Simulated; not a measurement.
**LaRu2As2 (I4/mmm): further runs on one cell**

Aim: for LaRu2As2 (I4/mmm) in the cell below, make these runs: field gradients and densities at the nuclei; the cell as listed in the source, atoms relaxed.

Computed with an electronic-structure code (DFT PBE, scalar-relativistic, plane waves, PAW, unless a step's input says otherwise).

## 1. The structure to begin with

Symmetry: I4/mmm, No. 139, tetragonal system. Conventional cell: a = 4.203 Å, b = 4.203 Å, c = 10.880 Å, α = 90.00°, β = 90.00°, γ = 90.00°. La (site symmetry 4/mmm) is surrounded by 8 As at 3.32 Å and 8 Ru at 3.44 Å. As (site symmetry 4mm) has 4 Ru at 2.44 Å and 1 As at 2.96 Å and 4 La at 3.32 Å as nearest neighbours. Ru (site symmetry -4m2) has 4 As at 2.44 Å as nearest neighbours.

Coordinates:

```xyz
5
Lattice="-2.1014 2.1014 5.4399 2.1014 -2.1014 5.4399 2.1014 2.1014 -5.4399" Properties=species:S:1:pos:R:3 pbc="T T T"
La    0.0000    0.0000    0.0000
As    0.0000    0.0000    3.9619
As    0.0000    0.0000    6.9178
Ru    0.0000    2.1014    2.7199
Ru    2.1014    0.0000    2.7199
```

This cell comes from an earlier session at PBE: 19.218 Å³/atom at 0.00 GPa, on a 14×14×14 mesh.

## 2. Field gradients and densities at the nuclei

The input, input.yaml:

```yaml
crystal:
  lattice:
    - [-2.1014128951, 2.1014128951, 5.4398510366]
    - [2.1014128951, -2.1014128951, 5.4398510366]
    - [2.1014128951, 2.1014128951, -5.4398510366]
  atoms:
    - { symbol: La, position: [0.0, 0.0, 0.0] }
    - { symbol: As, position: [0.3641571713, 0.3641571713, 0.0] }
    - { symbol: As, position: [0.6358428287, 0.6358428287, 0.0] }
    - { symbol: Ru, position: [0.75, 0.25, 0.5] }
    - { symbol: Ru, position: [0.25, 0.75, 0.5] }
basis:
  ecutwfc: 420
  ecutrho_ratio: 4
kpoints:
  mp_grid: { grid: [14, 14, 14] }
hamiltonian:
  xc: pbe
  pseudopotentials: { kind: paw, frozen_core: stored }
scf:
  occupations: { method: gaussian, width: 0.05 }
output:
  forces: true
  stress: true
  eigenvalues: true
  efg:
    contact_densities: true
    quadrupole_moments_barn: { La: 0.206, As: 0.311, Ru: 0.079 }
```

On the command line:

```
dft run input.yaml --threads 1 --pin off --max-ram 2560MiB --backend cpu --events-out ev --progress --plain --runs-dir out
```

Standard output:

```text
Warning: RAYON_NUM_THREADS=1 ignored (pool sized by the plan → 1); use --threads N
basis.fft_grid_basis auto: the FFT boxes are laid along the combinations [[1, 0, 1], [0, 1, 1], [0, 0, 1]] of the cell's own vectors, 4.203, 4.203 and 6.199 Å long. The dense box has 30×30×45 points. Along the cell's own vectors, as sized, it would have 45×45×45, 2.25 times as many. Of the 16 symmetry operations that the crystal satisfies within crystal.symmetry.tolerance (time reversal apart; of a slab, those that keep its plane) the dense box along the cell's own vectors carries 16, and the one as laid loses 12 of those. basis.fft_grid_basis: typed keeps the cell's own vectors: state it where this run's energies or levels are differenced outside the engine with another run's, or held beside a run that keeps those vectors.
Ru, La: output.efg is read without spin–orbit coupling, which moves field gradients at and beside such atoms by some per cent and up to a factor of two; PAW files take it under magnetization.noncollinear and magnetization.spin_orbit
Engine: dft, x86_64-unknown-linux-gnu
Pseudopotentials: kind: paw
Pseudopotential: La, paw, valence charge 11, recommended cutoff 420 eV (normal), La.paw
Pseudopotential: As, paw, valence charge 15, recommended cutoff 420 eV (normal), As.paw
Pseudopotential: Ru, paw, valence charge 16, recommended cutoff 420 eV (normal), Ru.paw
Functional definition: PBE
  parameter kappa = 0.804
  parameter beta = 0.06672455060314922
  exchange = pbe_x(kappa = kappa, mu = beta*pi^2/3)
  correlation = pbe_c(beta = beta)
Crystal: 5 atoms, lattice volume = 96.088 Å³
Basis set: ecut = 420 eV, 1887 PW (Γ), FFT grids on a1+a3, a2+a3, a3, exchange–correlation on 60×60×90 points (8 copies of the dense FFT grid, shifted against one another)
Bands: 44, of which v1, the nominal top of the filled ones, is band 37 counted from 1 (36 counted from 0)
Symmetry: 16 space group operations
Space group: I4/mmm (ITA 139), of the structure as read, at distance tolerance 4.6e-5 Å
k-points: 244 of 2744
Non-local potential: La, projectors of the file, l = 0: 3, l = 1: 2, l = 2: 2, l = 3: 3
Non-local potential: As, projectors of the file, l = 0: 2, l = 1: 2, l = 2: 3, l = 3: 1
Non-local potential: Ru, projectors of the file, l = 0: 3, l = 1: 2, l = 2: 2, l = 3: 1
PAW form: soft (Blöchl's): semilocal exchange-correlation on the pseudo side does not see the compensation charge
PAW one-centre angular grid: La, 590 points (default); XC on 64 Gauss nodes
PAW one-centre angular grid: As, 590 points (default); XC on 64 Gauss nodes
PAW one-centre angular grid: Ru, 590 points (default); XC on 64 Gauss nodes
Initial density: superposition of atomic densities (neutral atoms: chi_scale 0, normalization atom), corrected by the library's trained network
Initial wavefunctions: pseudopotential atomic-orbital guess
Functional: x = pbe(κ = 0.804, μ = 0.2195149727645171), c = pbe(β = 0.06672455060314922)
SCF iter   1: F=—  HF=-27723.534194 eV  |F-HF|=—  |Δ(HF+E_count)|=         —  Δρ=3.33e-3  dr2=1.12e-2  ethr=1.77e-3  ⟨swp⟩=5.3  Hψ=34858  notcnv=0
preconditioner: auto → Kerker (q_TF=auto, 2.606 Å⁻¹)  [metal: Δε(μ)=0.002 eV  Ē_g=7.778 eV  σ=0.050 eV  W_gap=0.02  n_scr=32 (ndim 8)  ℏωp=22.4 eV  f_vac=0.000  D(μ)=2.76/eV (n_scr^D=14)]
SCF iter   2: F=—  HF=-27723.534910 eV  |F-HF|=—  |Δ(HF+E_count)|=   7.16e-4  Δρ=1.71e-3  dr2=2.79e-3  ethr=1.53e-5  ⟨swp⟩=2.1  Hψ=22775  notcnv=0  defer=603
SCF iter   3: F=—  HF=-27723.535032 eV  |F-HF|=—  |Δ(HF+E_count)|=   1.22e-4  Δρ=4.63e-4  dr2=2.69e-4  ethr=3.82e-6  ⟨swp⟩=2.1  Hψ=14968  notcnv=0  defer=603
SCF iter   4: F=—  HF=-27723.535064 eV  |F-HF|=—  |Δ(HF+E_count)|=   3.23e-5  Δρ=1.51e-4  dr2=3.33e-5  ethr=3.68e-7  ⟨swp⟩=2.2  Hψ=17599  notcnv=0  defer=603
SCF iter   5: F=—  HF=-27723.535049 eV  |F-HF|=—  |Δ(HF+E_count)|=   1.54e-5  Δρ=5.81e-5  dr2=7.11e-6  ethr=4.55e-8  ⟨swp⟩=2.0  Hψ=17759  notcnv=0  defer=603
SCF iter   6: F=—  HF=-27723.535046 eV  |F-HF|=—  |Δ(HF+E_count)|=   2.96e-6  Δρ=2.51e-5  dr2=1.41e-6  ethr=9.73e-9  ⟨swp⟩=2.0  Hψ=17104  notcnv=0  defer=603
SCF iter   7: F=—  HF=-27723.535046 eV  |F-HF|=—  |Δ(HF+E_count)|=   9.24e-8  Δρ=6.19e-6  dr2=1.05e-7  ethr=1.93e-9  ⟨swp⟩=2.0  Hψ=13076  notcnv=0  defer=603
SCF iter   8: F=-27723.535046 eV  HF=-27723.535046 eV  |F-HF|=1.42e-9  |Δ(HF+E_count)|=   1.63e-8  Δρ=1.82e-6  dr2=4.86e-9  ethr=1.37e-10  ⟨swp⟩=8.7  Hψ=44156  notcnv=0
SCF 1 converged in 8 iterations: F = -27723.535046 eV  dr2 = 4.86e-9
SCF converged after 8 iterations
Free energy (F): -27723.535046 eV
Harris-Foulkes:  -27723.535046 eV  (|F-HF|=1.42e-9)
Internal energy: -27723.531628 eV  (E = F + TS)
E sigma→0 (E₀):  -27723.533337 eV
Entropy (-TS):   -0.003418 eV (-0.684 meV/atom)
Fermi energy:    16.052773 eV
--- Per-component energies (eV) ---
  E_band       = -637.630493
  E_kinetic    = 1434.232991
  E_local      = -7708.591570  (includes V_loc(G=0)·N_el)
  E_nonlocal   = -551.747114
  E_hartree    = 3513.708302
  E_xc         = -680.527272
  E_vxc        = -787.024230  (∫ρ·V_xc dr)
  E_paw        = -16014.380639  (= ΣΔE_a)
  E_vpaw       = -51.918485  (= ΣTr[D̂ρ^β])
  E_aug_tail   = -0.000363  (compensation charges beyond the density's cutoff)
  E_ewald      = -7716.225962
  E_smearing   = -0.003418  (= −TS)
  E_closure    = -0.000000  (closes the sum)
  Σ components = -27723.535046   (vs F -27723.535046, Δ=0.00e0)
--- Forces (eV/Å), atoms counted from 1 ---
  atom   1  La     0.00000000     0.00000000    -0.00000000
  atom   2  As     0.00000000    -0.00000000     0.00003433
  atom   3  As     0.00000000     0.00000000    -0.00003433
  atom   4  Ru     0.00000000     0.00000000     0.00000000
  atom   5  Ru    -0.00000000    -0.00000000     0.00000000
  max |Σ_I F_I| component: 1.73e-18 eV/Å
--- Stress (GPa, compression-positive) ---
       -0.001281       0.000000       0.000000
        0.000000      -0.001281       0.000000
        0.000000       0.000000      -0.004065
  P = ⅓ Tr σ = -0.0022 GPa (-0.022 kbar)
--- PAW observables at the nuclei: V_zz in 10²¹ V/m², potentials from the cell's mean, atoms counted from 1 ---
  atom   1  La V_zz =    -5.906039   η = 0.0000   by run symmetry: allowed   C_q = -29.4183 MHz
            electrostatic potential = -9880.189020 V   contact ρ = 2247062.540791 e/Å³
  atom   2  As V_zz =    +5.414527   η = 0.0000   by run symmetry: allowed   C_q = +40.7170 MHz
            electrostatic potential = -4522.371452 V   contact ρ = 235490.674356 e/Å³
  atom   3  As V_zz =    +5.414527   η = 0.0000   by run symmetry: allowed   C_q = +40.7170 MHz
            electrostatic potential = -4522.371452 V   contact ρ = 235490.674356 e/Å³
  atom   4  Ru V_zz =    +1.655203   η = 0.0000   by run symmetry: allowed   C_q = +3.1618 MHz
            electrostatic potential = -6798.383964 V   contact ρ = 719462.255884 e/Å³
  atom   5  Ru V_zz =    +1.655203   η = 0.0000   by run symmetry: allowed   C_q = +3.1618 MHz
            electrostatic potential = -6798.383964 V   contact ρ = 719462.255884 e/Å³
--- Band table (eV; the first three rows and the last of 244) ---
  k-point 0: bands = ["-56.4315", "-56.3971", "-26.6350", "-26.6350", "-26.4375", "-26.4375", "-26.3944", "-26.3491", "-20.0439", "-20.0334", "-20.0334", "-20.0242", "-20.0242", "-20.0223", "-19.9982", "-19.9905", "-19.9886", "-19.9864", "-16.7782", "-0.5582", "-0.4441", "-0.4441", "3.1371", "4.8847", "9.5973", "11.3005", "11.3005", "12.1002", "12.1308", "12.7925", "12.7925", "14.5473", "14.6984", "15.2527", "15.2527", "15.3209", "15.6243", "16.9250", "17.2422", "17.2422", "17.9160", "17.9254", "18.0368", "18.1193"]
  k-point 1: bands = ["-56.4306", "-56.3979", "-26.6363", "-26.6243", "-26.4487", "-26.4365", "-26.3931", "-26.3500", "-20.0439", "-20.0337", "-20.0336", "-20.0248", "-20.0247", "-20.0222", "-19.9978", "-19.9906", "-19.9885", "-19.9864", "-16.7762", "-0.5523", "-0.4765", "-0.4578", "3.2231", "4.8854", "9.6929", "11.1377", "11.3523", "12.0762", "12.1977", "12.6096", "12.9315", "14.5128", "14.6998", "15.1889", "15.2212", "15.2887", "15.5639", "16.9278", "16.9940", "17.3331", "17.9203", "17.9458", "18.0344", "18.1037"]
  k-point 2: bands = ["-56.4282", "-56.4003", "-26.6400", "-26.5946", "-26.4802", "-26.4339", "-26.3895", "-26.3528", "-20.0439", "-20.0347", "-20.0340", "-20.0262", "-20.0258", "-20.0223", "-19.9968", "-19.9909", "-19.9883", "-19.9864", "-16.7707", "-0.5541", "-0.5363", "-0.4960", "3.4446", "4.8900", "9.9223", "10.8334", "11.4999", "12.0379", "12.1354", "12.4155", "13.1683", "14.4573", "14.6399", "15.0462", "15.0476", "15.0750", "15.5862", "16.5516", "16.9849", "17.5208", "17.9227", "17.9892", "18.0352", "18.0659"]
  k-point 243: bands = ["-56.4315", "-56.3971", "-26.6349", "-26.6349", "-26.4375", "-26.4375", "-26.3947", "-26.3490", "-20.0422", "-20.0302", "-20.0302", "-20.0274", "-20.0274", "-20.0241", "-19.9988", "-19.9899", "-19.9880", "-19.9870", "-16.7757", "-0.6672", "-0.4381", "-0.4381", "3.8738", "4.1713", "9.9688", "11.1386", "11.1386", "11.7969", "12.1179", "12.6212", "12.6212", "13.5360", "15.4713", "15.5956", "15.8682", "15.8682", "16.9007", "16.9249", "17.4697", "17.6263", "17.8303", "17.8303", "17.9810", "18.1937"]
```

Run time: 28 s. Hardware: 1 thread of Intel Xeon 6975P-C (Granite Rapids), shared host; peak memory 0.96 GiB.

Read off: volume 19.218 Å³/atom, pressure 0.00 GPa, metallic.

| site | Vzz (10²¹ V/m²) | η | isotope | CQ (MHz) |
| --- | --- | --- | --- | --- |
| La1 | -5.906 | 0.00 | 139La | -29.42 |
| As2 | 5.415 | 0.00 | 75As | 40.72 |
| As3 | 5.415 | 0.00 | 75As | 40.72 |
| Ru4 | 1.655 | 0.00 | 99Ru | 3.16 |
| Ru5 | 1.655 | 0.00 | 99Ru | 3.16 |

(Continued in part 2 of 2.)
